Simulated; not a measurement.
## Molecular dynamics of Y$_{8}$Cu$_{7}$O$_{16}$, charge -1

Input:

```yaml
crystal:
  lattice:
    - [-3.531754, -6.117178, 0.0]
    - [5.297631, -3.058589, 0.0]
    - [0.0, 0.0, 11.338965]
  atoms:
    - { symbol: "Y", position: [0.76559232, 0.49594778, 0.01702156] }
    - { symbol: "Y", position: [0.73159239, 0.49012961, 0.52854202] }
    - { symbol: Cu, position: [0.53711492, 0.68076846, 0.77176248] }
    - { symbol: Cu, position: [0.53668148, 0.38358382, 0.25765745] }
    - { symbol: O, position: [0.52338161, 0.33406179, 0.41265747] }
    - { symbol: O, position: [0.51710946, 0.65690348, 0.92322736] }
    - { symbol: O, position: [0.5045975, 0.33632198, 0.09664397] }
    - { symbol: O, position: [0.4988412, 0.66514299, 0.61455272] }
    - { symbol: "Y", position: [0.50195303, -0.00238688, 0.00726883] }
    - { symbol: "Y", position: [0.50228548, -0.00646582, 0.50827347] }
    - { symbol: Cu, position: [0.2805505, 0.81341782, 0.25285269] }
    - { symbol: O, position: [0.26421473, 0.82862123, 0.40981884] }
    - { symbol: O, position: [0.25900883, 0.16608834, 0.92420044] }
    - { symbol: O, position: [0.27549794, 0.82448669, 0.09665881] }
    - { symbol: O, position: [0.23730982, 0.15226604, 0.56522118] }
    - { symbol: "Y", position: [0.26571441, 0.48493685, 0.00555027] }
    - { symbol: "Y", position: [0.2306037, 0.47971322, 0.48235844] }
    - { symbol: Cu, position: [0.00842305, 0.6591099, 0.76559999] }
    - { symbol: Cu, position: [0.01961551, 0.3345749, 0.26196508] }
    - { symbol: O, position: [-0.03302769, 0.34493718, 0.41090406] }
    - { symbol: O, position: [0.00410917, 0.67887216, 0.92695966] }
    - { symbol: O, position: [-0.00180475, 0.31087781, 0.1007096] }
    - { symbol: O, position: [-0.01191098, 0.68537623, 0.60733285] }
    - { symbol: "Y", position: [0.02371742, -0.0107607, -0.01242232] }
    - { symbol: "Y", position: [-0.01091099, -0.01691347, 0.51768216] }
    - { symbol: Cu, position: [0.74244147, 0.18690748, 0.75364037] }
    - { symbol: Cu, position: [0.7308235, 0.81895508, 0.26586393] }
    - { symbol: O, position: [0.7555598, 0.81989462, 0.42126595] }
    - { symbol: O, position: [0.7519006, 0.1492049, 0.91192679] }
    - { symbol: O, position: [0.73618574, 0.82528487, 0.11120955] }
    - { symbol: O, position: [0.76021827, 0.17296274, 0.59880501] }
total_charge: -1
basis:
  ecutwfc: 420.0
kpoints:
  mp_grid: { grid: [1, 2, 1] }
hamiltonian:
  xc: lda
scf:
  occupations: { method: fermi_dirac, width: 0.05 }
  lower_state_search: "off"
md:
  timestep: 1
  n_steps: 260
  ensemble: nvt_langevin
  temperature: 1120.0
  initial_velocities: maxwell_boltzmann
  seed: 215949
  friction: 0.005
```

Command:

```bash
$ dft run input.yaml --threads 2 --pin off --max-ram 5120MiB --backend cpu --events-out ev --progress --plain --runs-dir out
```

It goes on from the last frame of an earlier run, with new velocities.

Output, in part (step lines):

```
md step     0: t =     0.00 fs  T =  1083.9 K  F+E_penalty+E_count = -84763.60308143 eV  E_kin = 4.343136 eV  (17 SCF iters)
md step     1: t =     1.00 fs  T =  1116.0 K  F+E_penalty+E_count = -84763.57994417 eV  E_kin = 4.472054 eV  (12 SCF iters)
md step     2: t =     2.00 fs  T =  1123.2 K  F+E_penalty+E_count = -84763.52881389 eV  E_kin = 4.500870 eV  (12 SCF iters)
md step     3: t =     3.00 fs  T =  1074.0 K  F+E_penalty+E_count = -84763.45462755 eV  E_kin = 4.303599 eV  (11 SCF iters)
md step     4: t =     4.00 fs  T =  1024.3 K  F+E_penalty+E_count = -84763.36378381 eV  E_kin = 4.104353 eV  (12 SCF iters)
md step     5: t =     5.00 fs  T =  1045.7 K  F+E_penalty+E_count = -84763.25609253 eV  E_kin = 4.190109 eV  (7 SCF iters)
md step     6: t =     6.00 fs  T =  1037.3 K  F+E_penalty+E_count = -84763.12533855 eV  E_kin = 4.156533 eV  (7 SCF iters)
md step     7: t =     7.00 fs  T =  1000.9 K  F+E_penalty+E_count = -84762.98154262 eV  E_kin = 4.010740 eV  (8 SCF iters)
[... lines left out ...]
md step   260: t =   260.00 fs  T =  1055.9 K  F+E_penalty+E_count = -84761.89065747 eV  E_kin = 4.231016 eV  (12 SCF iters)
```

The steps, from the saved trajectory:

```tsv
time (fs)	T (K)	potential energy less start (eV)
0	1084	0.000
8	994	0.773
16	899	1.739
24	1004	1.732
32	1166	1.400
40	1048	1.620
48	1201	1.169
56	1130	1.414
64	969	2.167
72	1086	1.983
80	1028	2.139
88	777	2.554
96	973	2.039
104	1077	1.434
112	1053	1.355
120	1111	1.553
128	1022	2.063
136	997	2.171
144	906	2.294
152	993	1.728
160	1005	1.876
168	941	2.428
176	981	2.571
184	977	2.267
192	1005	2.134
200	902	2.292
208	853	2.346
216	921	1.946
224	981	1.391
232	962	1.535
240	1010	1.686
248	969	2.105
256	1007	1.946
```

All steps were run. The mean temperature of the second half is 13 % below the set value. A run of 0.26 ps of so small a system gives no equilibrium averages. Limits of this set-up: coarse k mesh, no spin, though dangling bonds at a vacancy may carry it, a small cell, in which the defect meets its images, charged cell in a uniform background, uncorrected.

Mean squared displacements from the first frame to the last, about the centre of mass: Y 0.13 Å², Cu 0.21 Å², O 0.18 Å².

Last frame:

```xyz
31
Lattice="-3.5318 -6.1172 0.0000 5.2976 -3.0586 0.0000 0.0000 0.0000 11.3390" Properties=species:S:1:pos:R:3
Y 0.104 -6.581 0.041
Y 0.058 -6.064 5.682
Cu 1.725 -5.479 8.613
Cu -0.228 -3.996 2.828
O 0.094 -4.049 4.627
O 1.903 -5.555 10.388
O -0.151 -4.838 1.327
O 1.782 -5.165 6.926
Y -1.691 -3.531 -0.083
Y -1.718 -2.953 6.026
Cu 3.816 -4.598 2.933
O 3.797 -4.205 4.599
O 0.208 -2.767 10.710
O 3.755 -4.647 1.123
O 0.030 -2.025 6.635
Y 1.874 -3.574 0.453
Y 1.663 -2.993 5.883
Cu 3.838 -2.443 8.554
Cu 2.079 -1.422 3.027
O 2.164 -1.261 4.871
O 3.755 -2.933 10.262
O 2.060 -1.427 1.185
O 3.536 -1.890 6.810
Y 0.085 -0.444 0.125
Y -0.077 0.073 5.706
Cu -1.780 -5.132 8.618
Cu 2.318 -7.210 2.829
O 2.027 -6.939 4.586
O -1.504 -5.579 10.293
O 1.889 -7.706 1.001
O -1.732 -5.085 6.640
```

The run took 28 min on 2 threads of Arm Neoverse V2 (shared host), peak memory 1.2 GiB.
